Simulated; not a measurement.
# Al6Ru: relaxation and properties

This session takes Al6Ru and sets out to find the equilibrium cell, see whether it has a gap, which orbitals make up the states near it and how charge is shared and compare with the cell as listed.

Computed with an electronic-structure code (DFT PBE, scalar-relativistic, plane waves, PAW, unless a step's input says otherwise).

## 1. The structure to begin with

The structure is orthorhombic, space group Cmcm (No. 63). Conventional cell: a = 7.460 Å, b = 6.520 Å, c = 8.913 Å, α = 90.00°, β = 90.00°, γ = 90.00°. Al (site symmetry 2) has 2 Ru at 2.62 Å and 9 Al at 2.70 to 2.96 Å as nearest neighbours. Al (site symmetry m) has 1 Ru at 2.50 Å and 10 Al at 2.56 to 2.95 Å as nearest neighbours. Al (site symmetry m) is surrounded by 2 Ru at 2.56 to 2.62 Å and 9 Al at 2.70 to 2.96 Å. Around Ru (site symmetry m2m) lie 10 Al at 2.50 to 2.62 Å.

Coordinates:

```
Al Ru
1.0
     3.72977   -3.26013    0.00000
     3.72977    3.26013    0.00000
     0.00000    0.00000    8.91300
Al Ru
12 2
Direct
  0.31901 0.31901 0.00000
  0.68099 0.68099 0.50000
  0.68099 0.68099 0.00000
  0.31901 0.31901 0.50000
  0.85720 0.14280 0.09841
  0.14280 0.85720 0.59841
  0.85720 0.14280 0.40159
  0.14280 0.85720 0.90159
  0.02105 0.61723 0.25000
  0.97895 0.38277 0.75000
  0.38277 0.97895 0.25000
  0.61723 0.02105 0.75000
  0.53503 0.46497 0.25000
  0.46497 0.53503 0.75000
```

The structure comes from the Materials Project (structure only).

## 2. Quick check of gap, pressure and forces

Input file input.yaml:

```yaml
crystal:
  lattice:
    - [3.7297716873, -3.260128098, 0.0]
    - [3.7297716873, 3.260128098, 0.0]
    - [0.0, 0.0, 8.91300468]
  atoms:
    - { symbol: Al, position: [0.31901488, 0.31901488, 0.0] }
    - { symbol: Al, position: [0.68098512, 0.68098512, 0.5] }
    - { symbol: Al, position: [0.68098512, 0.68098512, 0.0] }
    - { symbol: Al, position: [0.31901488, 0.31901488, 0.5] }
    - { symbol: Al, position: [0.8571994, 0.1428006, 0.09841014] }
    - { symbol: Al, position: [0.1428006, 0.8571994, 0.59841014] }
    - { symbol: Al, position: [0.8571994, 0.1428006, 0.40158986] }
    - { symbol: Al, position: [0.1428006, 0.8571994, 0.90158986] }
    - { symbol: Al, position: [0.02104558, 0.617227, 0.25] }
    - { symbol: Al, position: [0.97895442, 0.382773, 0.75] }
    - { symbol: Al, position: [0.382773, 0.97895442, 0.25] }
    - { symbol: Al, position: [0.617227, 0.02104558, 0.75] }
    - { symbol: Ru, position: [0.53502658, 0.46497342, 0.25] }
    - { symbol: Ru, position: [0.46497342, 0.53502658, 0.75] }
basis:
  ecutwfc: 420
kpoints:
  mp_grid: { grid: [4, 4, 2] }
hamiltonian:
  xc: pbe
scf:
  occupations: { method: gaussian, width: 0.1 }
output:
  forces: true
  stress: true
  eigenvalues: true
```

The run is started by

```bash
> dft run input.yaml --threads 4 --pin off --max-ram 10240MiB --backend cpu --events-out ev --progress --plain --runs-dir out
```

Output (excerpt; [...] marks lines left out):

```text
[...]
SCF converged after 6 iterations
Free energy (F): -18211.867694 eV
[...]
E sigma→0 (E₀):  -18211.860017 eV
Entropy (-TS):   -0.015354 eV (-1.097 meV/atom)
Fermi energy:    10.232775 eV
[...]
--- Forces (eV/Å), atoms counted from 1 ---
  atom   1  Al    -0.02437926     0.00000000     0.00000000
  atom   2  Al     0.02437926     0.00000000     0.00000000
  atom   3  Al     0.02437926     0.00000000    -0.00000000
  atom   4  Al    -0.02437926     0.00000000    -0.00000000
  atom   5  Al     0.00000000    -0.06694561     0.02240571
  atom   6  Al    -0.00000000     0.06694561     0.02240571
  atom   7  Al     0.00000000    -0.06694561    -0.02240571
  atom   8  Al    -0.00000000     0.06694561    -0.02240571
[...]
--- Stress (GPa, compression-positive) ---
        3.226064       0.000000       0.000000
        0.000000       3.582071      -0.000000
        0.000000      -0.000000       2.492221
  P = ⅓ Tr σ = 3.1001 GPa (31.001 kbar)
--- Band table (eV; the first three rows and the last of 14) ---
[...]
```

Run time: 7.8 s. Hardware: 4 threads of Intel Xeon at 2.50GHz (Skylake/Cascade Lake), shared host; peak memory 0.65 GiB.

From the probe: pressure 3.1 GPa, largest force 0.12 eV/Å, gap on this mesh none (metal). The gap decides the next run's mesh: 8×8×4 points.

(Continued in part 2 of 4.)
